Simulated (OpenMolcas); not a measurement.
**Os⁴⁺ among point charges: CASSCF and CASPT2 levels and susceptibility**

How does a field of 6 point charges split the states of Os⁴⁺, and what χT follows?

Program: OpenMolcas 26.06. Level of theory: state-averaged CASSCF and CASPT2, spin-orbit coupling by RASSI with atomic mean-field integrals. These are calculated values, not measurements, unless marked.

**1. The system**

```
Species                           : Os⁴⁺ (osmium, Z = 76, 72 electrons)
Basis                             : ANO-RCC-VDZP [7s6p4d2f1g], 68 functions
Scalar Hamiltonian                : DKH2, point nucleus
Inactive shells                   : 1s 2s 2p 3s 3p 3d 4s 4p 4d 4f 5s 5p
Active space                      : 4 electrons in 5 orbitals (5d)
Some configurations of this space : 5d4
Orbitals                          : optimised for each spin and parity, averaged over all roots
```

Outer shells as boxes (Hund's rule):

5d4
```
5d [↑ ][↑ ][↑ ][↑ ][  ]
```

The ion sits among 6 point charges of -1 e arranged as a trigonal prism (D3h), 2.02 Å from the ion, with a polar angle of 55.0° against the regular 49.1°.

Each step is its own input file, run in one work folder so that later steps find the files of earlier ones. Labels, J, g values, rates, χT and fits are worked out afterwards by a script from the matrices that RASSI stores.

**2. Basis and integrals**

a.inp

```
&GATEWAY
Coord
1

Os 0.0 0.0 0.0
Basis=ANO-RCC-VDZP
Group=NoSym
NoMove
AngMom=0.0 0.0 0.0
AMFI
XField
6 Angstrom 0
1.654525 0.000000 1.158855 -1.000000
-0.827263 1.432861 1.158855 -1.000000
-0.827263 -1.432861 1.158855 -1.000000
1.654525 0.000000 -1.158855 -1.000000
-0.827263 1.432861 -1.158855 -1.000000
-0.827263 -1.432861 -1.158855 -1.000000
&SEWARD
```

Started as:

```
> OMP_NUM_THREADS=1 MOLCAS_MEM=1689 MOLCAS_PROJECT=a pymolcas a.inp > a.log
```

The log of the run:

```text
Basis set label: OS.ANO-RCC...7S6P4D2F1G.

      Electronic valence basis set:
      ------------------
      Associated Effective Charge  76.000000 au
      Associated Actual Charge     76.000000 au
      Nuclear Model: Point charge

      Shell  nPrim  nBasis  Cartesian Spherical Contaminant
         s      24       7        X
         p      21       6        X
         d      15       4                 X
         f      11       2                 X
         g       4       1                 X
                  Relativistic Douglas-Kroll-Hess integrals:
                    - DKH order of Hamiltonian: 2
                    - DKH order of Properties : 0
                  Atomic mean-field integrals
```

**3. CASSCF: quintets, 5 roots**

a.inp

```
&RASSCF
FileOrb=start.orb
Symmetry=1
Spin=5
nActEl=4 0 0
Inactive=34
Ras2=5
CIRoot=5 5 1
SDav=5
CIMx=300
Iter=120 100
PrWF=0.3
OrbListing=Nothing
MaxOrb=0
>>> COPY $Project.JobIph JOB001
```

start.orb holds the contracted functions of the basis, ordered by shell, or the orbitals of the step before.

The log of the run (excerpt; [...] marks lines left out):

```text
[...]
      Number of active orbitals                  5
[...]
      Spin quantum number                      2.0
[...]
      Active orbitals                            5
[...]
      Number of CSFs                             5
      Number of root(s) required                 5
[...]
      Convergence after  9 iterations
[...]
      Natural orbitals and occupation numbers for root  1
      sym 1:   1.000000  -0.000000   1.000000   1.000000   1.000000
      Natural orbitals and occupation numbers for root  2
      sym 1:   1.000000   0.000000   1.000000   1.000000   1.000000
      Natural orbitals and occupation numbers for root  3
      sym 1:   0.000000   1.000000   1.000000   1.000000   1.000000
::    RASSCF root number  1 Total energy: -17240.57088046
::    RASSCF root number  2 Total energy: -17240.57088042
::    RASSCF root number  3 Total energy: -17240.56217743
::    RASSCF root number  4 Total energy: -17240.56217743
::    RASSCF root number  5 Total energy: -17240.55404969
```

**4. CASSCF: triplets, 45 roots**

a.inp

```
&RASSCF
FileOrb=start.orb
Symmetry=1
Spin=3
nActEl=4 0 0
Inactive=34
Ras2=5
CIRoot=45 45 1
SDav=45
CIMx=300
Iter=120 100
PrWF=0.3
OrbListing=Nothing
MaxOrb=0
>>> COPY $Project.JobIph JOB002
```

The log of the run (excerpt; [...] marks lines left out):

```text
[...]
      Number of active orbitals                  5
[...]
      Spin quantum number                      1.0
[...]
      Active orbitals                            5
[...]
      Number of CSFs                            45
      Number of root(s) required                45
[...]
      Convergence after  7 iterations
[...]
      Natural orbitals and occupation numbers for root  1
      sym 1:   0.944346   0.115895   1.879519   0.115895   0.944346
      Natural orbitals and occupation numbers for root  2
      sym 1:   0.781405   0.289633   1.375600   0.768044   0.785318
      Natural orbitals and occupation numbers for root  3
      sym 1:   0.807716   0.768042   1.374643   0.289634   0.759965
::    RASSCF root number  1 Total energy: -17240.50111315
::    RASSCF root number  2 Total energy: -17240.49201541
::    RASSCF root number  3 Total energy: -17240.49201540
[...]
::    RASSCF root number 27 Total energy: -17240.45818031
::    RASSCF root number 28 Total energy: -17240.45811908
::    RASSCF root number 29 Total energy: -17240.45319967
::    RASSCF root number 30 Total energy: -17240.45319966
```

**5. Reference wave functions, singlets, 50 roots**

a.inp

```
&RASSCF
FileOrb=start.orb
Symmetry=1
Spin=1
nActEl=4 0 0
Inactive=34
Ras2=5
CIRoot=50 50 1
SDav=50
CIMx=300
Iter=120 100
PrWF=0.3
OrbListing=Nothing
MaxOrb=0
>>> COPY $Project.JobIph JOB003
```

The log of the run (excerpt; [...] marks lines left out):

```text
[...]
      Number of active orbitals                  5
[...]
      Spin quantum number                      0.0
[...]
      Active orbitals                            5
[...]
      Number of CSFs                            50
      Number of root(s) required                50
[...]
      Convergence after  7 iterations
[...]
      Natural orbitals and occupation numbers for root  1
      sym 1:   0.999330   0.055067   1.890801   0.055467   0.999335
      Natural orbitals and occupation numbers for root  2
      sym 1:   0.999343   0.055466   1.890801   0.055067   0.999323
      Natural orbitals and occupation numbers for root  3
      sym 1:   0.910887   0.173735   1.830756   0.173735   0.910886
::    RASSCF root number  1 Total energy: -17240.46409084
::    RASSCF root number  2 Total energy: -17240.46409084
::    RASSCF root number  3 Total energy: -17240.45611420
[...]
::    RASSCF root number 27 Total energy: -17240.40697878
::    RASSCF root number 28 Total energy: -17240.39501688
::    RASSCF root number 29 Total energy: -17240.38664766
::    RASSCF root number 30 Total energy: -17240.38664766
```

**6. State interaction with spin-orbit coupling**

a.inp

```
&RASSI
NrOfJobIphs=3 5 45 50
1 2 3 4 5
1 2 3 4 5 6 7 8 9 10 11 12 13 14 15 16 17 18 19 20 21 22 23 24 25 26 27
28 29 30 31 32 33 34 35 36 37 38 39 40 41 42 43 44 45
1 2 3 4 5 6 7 8 9 10 11 12 13 14 15 16 17 18 19 20 21 22 23 24 25 26 27
28 29 30 31 32 33 34 35 36 37 38 39 40 41 42 43 44 45 46 47 48 49 50
IphNames
JOB001
JOB002
JOB003
EJob
SpinOrbit
DIPRint=1.0
SOCoupling=1000.0
Subsets=2
Property=9
'ANGMOM' 1 'ANGMOM' 2 'ANGMOM' 3 'MLTPL  1' 1 'MLTPL  1' 2 'MLTPL  1' 3
'AMFI' 1 'AMFI' 2 'AMFI' 3
SOProperty=3
'ANGMOM' 1 'ANGMOM' 2 'ANGMOM' 3
```

The log of the run:

```text
SPIN-FREE ENERGIES:
  (Shifted by EMIN (a.u.) =     -17240.5708804576)

 SF State       Relative EMIN(au)   Rel lowest level(eV)    D:o, cm**(-1)      L_eff

     1             0.0000000000        0.0000000000              0.0000         2.0
     2             0.0000000390        0.0000010607              0.0086         2.0
     3             0.0087030264        0.2368214142           1910.0935         2.0
     4             0.0087030290        0.2368214833           1910.0941         2.0
     5             0.0168307642        0.4579884241           3693.9258         2.0
     6             0.0697673066        1.8984651272          15312.1539         4.2
     7             0.0788650450        2.1460272011          17308.8767         4.7
     8             0.0788650567        2.1460275186          17308.8792         4.7
     9             0.0798211260        2.1720434906          17518.7122         5.0
    10             0.0798211260        2.1720434906          17518.7122         5.0
    11             0.0821250576        2.2347366623          18024.3667         4.2
    12             0.0822660844        2.2385741973          18055.3185         4.2
    13             0.0852401683        2.3195031433          18708.0545         4.8
    14             0.0852401704        2.3195031992          18708.0550         4.8
    15             0.0910388721        2.4772939119          19980.7229         2.2
    16             0.0910388759        2.4772940143          19980.7237         2.2
    17             0.0931709100        2.5353096192          20448.6511         5.0
    18             0.0931709100        2.5353096192          20448.6511         5.0
    19             0.0966021913        2.6286795391          21201.7303         3.5
    20             0.0969367569        2.6377835324          21275.1590         4.1
    21             0.0971520792        2.6436427513          21322.4168         4.1
    22             0.0981283884        2.6702094790          21536.6919         3.4
    23             0.0981284018        2.6702098431          21536.6948         3.4
    24             0.1006829475        2.7397225718          22097.3528         3.9
    25             0.1006829496        2.7397226309          22097.3533         3.9
    26             0.1052435977        2.8638241859          23098.2998         2.0
    27             0.1059771593        2.8837854142          23259.2980         3.3
    28             0.1059771593        2.8837854142          23259.2980         3.3
    51             0.1067896203        2.9058936055          23437.6126         5.4
    52             0.1067896203        2.9058936055          23437.6126         5.4
    29             0.1093534333        2.9756585098          24000.3045         3.9
    30             0.1095232382        2.9802791386          24037.5723         3.9
    31             0.1127001449        3.0667271739          24734.8228         4.0
    32             0.1127001449        3.0667271739          24734.8228         4.0
    33             0.1127613784        3.0683934204          24748.2619         4.0
    53             0.1147662578        3.1229489683          25188.2821         4.3
    35             0.1176807926        3.2022575009          25827.9486         3.3
    34             0.1176807926        3.2022575009          25827.9486         3.3
    54             0.1180377098        3.2119697131          25906.2828         5.8
    55             0.1181931184        3.2161985975          25940.3911         5.8
Eigenvalues of complex Hamiltonian:
   -----------------------------------
  (Shifted by EMIN (a.u.) =     -17240.5708804576)

 SO State       Relative EMIN(au)   Rel lowest level(eV)    D:o, cm**(-1)     J-value

     1            -0.0596081671        0.0000000000              0.0000         0.3
     2            -0.0396643851        0.5426979548           4377.1542         0.8
     3            -0.0396643676        0.5426984320           4377.1580         0.8
     4            -0.0387254373        0.5682480255           4583.2294         1.1
     5            -0.0231872166        0.9910645527           7993.4747         1.9
     6            -0.0231872118        0.9910646823           7993.4757         1.9
     7            -0.0206463729        1.0602044321           8551.1254         1.2
     8            -0.0206463721        1.0602044517           8551.1256         1.2
     9            -0.0172753300        1.1519351806           9290.9838         2.1
    10            -0.0084299870        1.3926292270          11232.3122         3.0
    11            -0.0079628562        1.4053405028          11334.8356         1.5
    12            -0.0079592107        1.4054397011          11335.6357         1.5
    13            -0.0048156050        1.4909815707          12025.5774         2.9
    14            -0.0048156003        1.4909816980          12025.5784         2.9
    15            -0.0005163428        1.6079704540          12969.1563         2.6
    16            -0.0005163415        1.6079704906          12969.1566         2.6
    17             0.0056002390        1.7744111251          14311.5909         2.8
    18             0.0056183232        1.7749032200          14315.5599         2.8
    19             0.0063203243        1.7940056429          14469.6313         1.6
    20             0.0063203244        1.7940056463          14469.6314         1.6
    21             0.0073178796        1.8211505064          14688.5694         3.3
    22             0.0073178797        1.8211505095          14688.5695         3.3
    23             0.0080685927        1.8415784505          14853.3319         3.9
    24             0.0085006902        1.8533364227          14948.1663         3.8
    25             0.0085006937        1.8533365188          14948.1671         3.8
    26             0.0307670906        2.4592360450          19835.0764         2.6
    27             0.0421607224        2.7692725597          22335.6895         1.7
    28             0.0421607224        2.7692725590          22335.6895         1.7
    29             0.0435202861        2.8062681726          22634.0792         3.8
    30             0.0435202917        2.8062683242          22634.0805         3.8
    31             0.0450694974        2.8484243595          22974.0918         3.3
    32             0.0450694982        2.8484243811          22974.0920         3.3
    33             0.0478859124        2.9250629161          23592.2235         2.9
    34             0.0478862697        2.9250726381          23592.3019         2.9
    35             0.0498191870        2.9776699978          24016.5282         2.8
    36             0.0590762863        3.2295685027          26048.2267         2.6
    37             0.0590762877        3.2295685401          26048.2270         2.6
    38             0.0595951521        3.2436875594          26162.1045         3.6
    39             0.0595951542        3.2436876183          26162.1050         3.6
    40             0.0652059809        3.3963659904          27393.5391         4.1
    41             0.0653602847        3.4005648112          27427.4049         3.0
Weights of the five most important spin-orbit-free states for each spin-orbit state.

 SO State  Total energy (au)           Spin-free states, spin, and weights
 -------------------------------------------------------------------------------------------------------
    1        -0.059608       1 2.0  0.1680    2 2.0  0.1680    3 2.0  0.1209    4 2.0  0.1209    5 2.0  0.0954
    2        -0.039664       1 2.0  0.4265    5 2.0  0.1610    2 2.0  0.1232    4 2.0  0.0725    3 2.0  0.0725
    3        -0.039664       2 2.0  0.4265    5 2.0  0.1610    1 2.0  0.1232    3 2.0  0.0725    4 2.0  0.0725
    4        -0.038725       3 2.0  0.2956    4 2.0  0.2956    1 2.0  0.1326    2 2.0  0.1326   15 1.0  0.0471
    5        -0.023187       1 2.0  0.4084    2 2.0  0.2598    3 2.0  0.1210    4 2.0  0.1210   16 1.0  0.0234
    6        -0.023187       2 2.0  0.4084    1 2.0  0.2598    4 2.0  0.1210    3 2.0  0.1210   15 1.0  0.0234
    7        -0.020646       1 2.0  0.2773    2 2.0  0.2773    3 2.0  0.2506    5 2.0  0.1194   39 1.0  0.0146
    8        -0.020646       1 2.0  0.2773    2 2.0  0.2773    4 2.0  0.2506    5 2.0  0.1194   38 1.0  0.0146
    9        -0.017275       3 2.0  0.2870    4 2.0  0.2870    5 2.0  0.1492    2 2.0  0.1017    1 2.0  0.1017
   10        -0.008430       2 2.0  0.3117    1 2.0  0.3117    3 2.0  0.1381    4 2.0  0.1381   40 1.0  0.0159
   11        -0.007963       2 2.0  0.3313    1 2.0  0.3313    3 2.0  0.1092    4 2.0  0.1092   39 1.0  0.0163
   12        -0.007959       2 2.0  0.3315    1 2.0  0.3315    4 2.0  0.1091    3 2.0  0.1091   38 1.0  0.0164
```

These steps took 31 s in all on 1 thread of Arm Neoverse V1, shared host.

Spin-free states, with their symmetry labels:

| state | degeneracy | E (cm-1) | free-ion L (%) |
| --- | --- | --- | --- |
| 5E | 2 | 0 | D (100) |
| 5E | 2 | 1910 | D (100) |
| 5A1 | 1 | 3694 | D (100) |
| 3A2 | 1 | 15312 | H (63) |
| 3E | 2 | 17309 | H (87) |
| 3E | 2 | 17519 | H (100) |
| 3A2 | 1 | 18024 | H (52) |
| 3A1 | 1 | 18055 | H (52) |
| 3E | 2 | 18708 | H (83) |
| 3E | 2 | 19981 | P (59) |
| 3E | 2 | 20449 | H (96) |
| 3A2 | 1 | 21202 | H (37) |
| 3A1 | 1 | 21275 | G (85) |
| 3A2 | 1 | 21322 | G (84) |
| 3E | 2 | 21537 | F (50) |
| 3E | 2 | 22097 | G (57) |
| 3A2 | 1 | 23098 | P (57) |
| 3E | 2 | 23259 | F (65) |
| 1E | 2 | 23438 | I (68) |
| 3A2 | 1 | 24000 | F (54) |
| 3A1 | 1 | 24038 | F (54) |
| 3E | 2 | 24735 | G (96) |
| 3A1 | 1 | 24748 | G (98) |
| 1A1 | 1 | 25188 | G (73) |

With spin-orbit coupling:

```csv
E (cm-1),Degeneracy,Label,2S+1,g
0.0,1,A1,5,
4377,2,E,5,0.00 0.00 3.17
4583,1,A2,5,
7993,2,E,5,0.00 0.00 3.68
8551,2,E,5,0.00 0.00 5.64
9291,1,A1,5,
11232,1,A2,5,
11335,1,A1,5,
11336,1,A2,5,
12026,2,E,5,0.00 0.00 1.38
12969,2,E,5,0.00 0.00 5.00
14312,1,A1,5,
14316,1,A2,5,
14470,2,E,5,0.00 0.00 11.10
14689,2,E,5,0.00 0.00 6.65
14853,1,A1,5,
14948,2,E,5,0.00 0.00 3.41
19835,1,A1,3,
22336,2,E,3,0.00 0.00 7.62
22634,2,E,3,0.00 0.00 2.07
22974,2,E,3,0.00 0.00 3.53
23592,1,A2,3,
23592,1,A1,3,
24017,1,A1,3,
```

The table of states holds 24 of 66 computed; the rest, higher up, is left out. Labels of spin-orbit levels are those of the rotation subgroup (D3 for D3h). Principal g values are given for doublets only; a zero marks a field direction without first-order Zeeman splitting.

Powder χT (cm³ K/mol): 0.00 at 2 K, 0.00 at 5 K, 0.00 at 10 K, 0.00 at 20 K, 0.01 at 50 K, 0.02 at 100 K, 0.03 at 150 K, 0.04 at 200 K, 0.05 at 250 K, 0.06 at 300 K.

Orbitals of the lowest block (energies include the constant potential of the surroundings):

```
shell     space  energy (hartree)  mean occupation  ⟨r²⟩ (bohr²)
   1s  inactive        -2723.8716            2.000      0.000402
   2s  inactive         -480.1543            2.000       0.00656
   2p  inactive         -419.9804            6.000       0.00546
   3s  inactive         -114.2045            2.000        0.0428
   3p  inactive          -96.1061            6.000        0.0435
   3d  inactive          -74.9529           10.000        0.0364
   4s  inactive          -25.4430            2.000         0.211
   4p  inactive          -19.3676            6.000         0.239
   4d  inactive          -11.4930           10.000         0.277
   4f  inactive           -2.7282           14.000         0.370
   5s  inactive           -4.0584            2.000          1.16
   5p  inactive           -2.3622            6.000          1.51
   5d      RAS2                              4.000          2.75
```

(Part 1 of 2 ends here.)
